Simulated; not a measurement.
**Ionisation of Eu: one atom, several choices of exchange strength α**

How much does the choice of exchange strength α matter for taking an electron from Eu? Both Eu ([Xe] 4f7 6s2) and Eu⁺ ([Xe] 4f7 6s1) are run for each choice.

Program: a radial shooting solver on a logarithmic mesh, Libxc functionals. Level of theory: Dirac Kohn-Sham, spin-unpolarised, spherical densities, finite nucleus; open shells fill j = l - 1/2 first. These are calculated values, not measurements, unless marked.

## 1. The atom as given

| Item | Value |
| --- | --- |
| element | europium (Z = 63) |
| charge | 0 |
| electrons | 63 |
| configuration | [Xe] 4f7 6s2 |
| ion | Eu⁺, [Xe] 4f7 6s1 |
| choices | α = 0.625; α = 0.656; α = 0.667; α = 0.706; α = 0.77; α = 0.851; α = 0.863; α = 0.887 |

## 2. α = 0.625: Eu

The run's settings:

```text
Z 63
configuration [Xe] 4f7 6s2
relativity Dirac
functional xalpha 0.625
spin unpolarised
j_filling energy
nucleus finite rms 5.1115 fm
c 137.035999084
```

## 3. α = 0.625: Eu⁺

Input: that of step 2 with these lines changed.

```diff
@@ -1,3 +1,3 @@
 Z 63
-configuration [Xe] 4f7 6s2
+configuration [Xe] 4f7 6s1
 relativity Dirac
```

## 4. α = 0.656: Eu

The run's settings:

```text
Z 63
configuration [Xe] 4f7 6s2
relativity Dirac
functional xalpha 0.656
spin unpolarised
j_filling energy
nucleus finite rms 5.1115 fm
c 137.035999084
```

## 5. α = 0.656: Eu⁺

Input: that of step 4 with these lines changed.

```diff
@@ -1,3 +1,3 @@
 Z 63
-configuration [Xe] 4f7 6s2
+configuration [Xe] 4f7 6s1
 relativity Dirac
```

## 6. α = 0.667: Eu

The run's settings:

```text
Z 63
configuration [Xe] 4f7 6s2
relativity Dirac
functional xalpha 0.667
spin unpolarised
j_filling energy
nucleus finite rms 5.1115 fm
c 137.035999084
```

## 7. α = 0.667: Eu⁺

Input: that of step 6 with these lines changed.

```diff
@@ -1,3 +1,3 @@
 Z 63
-configuration [Xe] 4f7 6s2
+configuration [Xe] 4f7 6s1
 relativity Dirac
```

## 8. α = 0.706: Eu

The run's settings:

```text
Z 63
configuration [Xe] 4f7 6s2
relativity Dirac
functional xalpha 0.706
spin unpolarised
j_filling energy
nucleus finite rms 5.1115 fm
c 137.035999084
```

## 9. α = 0.706: Eu⁺

Input: that of step 8 with these lines changed.

```diff
@@ -1,3 +1,3 @@
 Z 63
-configuration [Xe] 4f7 6s2
+configuration [Xe] 4f7 6s1
 relativity Dirac
```

## 10. α = 0.77: Eu

The run's settings:

```text
Z 63
configuration [Xe] 4f7 6s2
relativity Dirac
functional xalpha 0.77
spin unpolarised
j_filling energy
nucleus finite rms 5.1115 fm
c 137.035999084
```

## 11. α = 0.77: Eu⁺

Input: that of step 10 with these lines changed.

```diff
@@ -1,3 +1,3 @@
 Z 63
-configuration [Xe] 4f7 6s2
+configuration [Xe] 4f7 6s1
 relativity Dirac
```

## 12. α = 0.851: Eu

The run's settings:

```text
Z 63
configuration [Xe] 4f7 6s2
relativity Dirac
functional xalpha 0.851
spin unpolarised
j_filling energy
nucleus finite rms 5.1115 fm
c 137.035999084
```

## 13. α = 0.851: Eu⁺

Input: that of step 12 with these lines changed.

```diff
@@ -1,3 +1,3 @@
 Z 63
-configuration [Xe] 4f7 6s2
+configuration [Xe] 4f7 6s1
 relativity Dirac
```

## 14. α = 0.863: Eu

The run's settings:

```text
Z 63
configuration [Xe] 4f7 6s2
relativity Dirac
functional xalpha 0.863
spin unpolarised
j_filling energy
nucleus finite rms 5.1115 fm
c 137.035999084
```

## 15. α = 0.863: Eu⁺

Input: that of step 14 with these lines changed.

```diff
@@ -1,3 +1,3 @@
 Z 63
-configuration [Xe] 4f7 6s2
+configuration [Xe] 4f7 6s1
 relativity Dirac
```

## 16. α = 0.887: Eu

The run's settings:

```text
Z 63
configuration [Xe] 4f7 6s2
relativity Dirac
functional xalpha 0.887
spin unpolarised
j_filling energy
nucleus finite rms 5.1115 fm
c 137.035999084
```

## 17. α = 0.887: Eu⁺

Input: that of step 16 with these lines changed.

```diff
@@ -1,3 +1,3 @@
 Z 63
-configuration [Xe] 4f7 6s2
+configuration [Xe] 4f7 6s1
 relativity Dirac
```

**Question.** What will these runs give? Wanted: for each run, exchange strength α; E(Eu); Δ-SCF; −ε(HOMO); <r> HOMO; error.

**Answer**, as computed:

```tsv
exchange strength α	E(Eu) (hartree)	Δ-SCF (eV)	−ε(HOMO) (eV)	<r> HOMO (bohr)	error (eV)
α = 0.625	-10823.4964	5.184	0.496	1.029	-0.49
α = 0.656	-10834.1545	5.321	1.004	1.011	-0.35
α = 0.667	-10837.9391	5.370	1.191	1.005	-0.30
α = 0.706	-10851.3686	5.547	1.883	0.9873	-0.12
α = 0.77	-10873.4452	5.848	3.099	0.9622	+0.18
α = 0.851	-10901.4538	6.245	3.756	4.122	+0.57
α = 0.863	-10905.6096	6.305	3.812	4.109	+0.63
α = 0.887	-10913.9263	6.426	3.925	4.082	+0.76
```

**Reading.** The NIST Atomic Spectra Database lists 5.670 eV (measured). The smallest miss is that of α = 0.706 (-0.12 eV), the largest that of α = 0.887 (+0.76 eV). The ionisation energies span 1.24 eV, the total energies of Eu 2461 eV: most of the change in the total cancels in the difference. α = 2/3 is LDA exchange; there is no correlation term. The tabulated value is met near α = 0.73. Spin polarisation and multiplet splitting are left out, so open shells lie too high by an amount that depends on their filling. The highest level changes shell from one choice to another, so −ε(HOMO) and Δ-SCF need not concern the same electron.

**Sources of the measured values.**

NIST Atomic Spectra Database reports: ionisation energy of Eu 5.67038 eV.

Run times: 16 timed runs behind this took 0.1 to 0.18 s of wall time each (median 0.12 s), on one thread (processor not recorded).
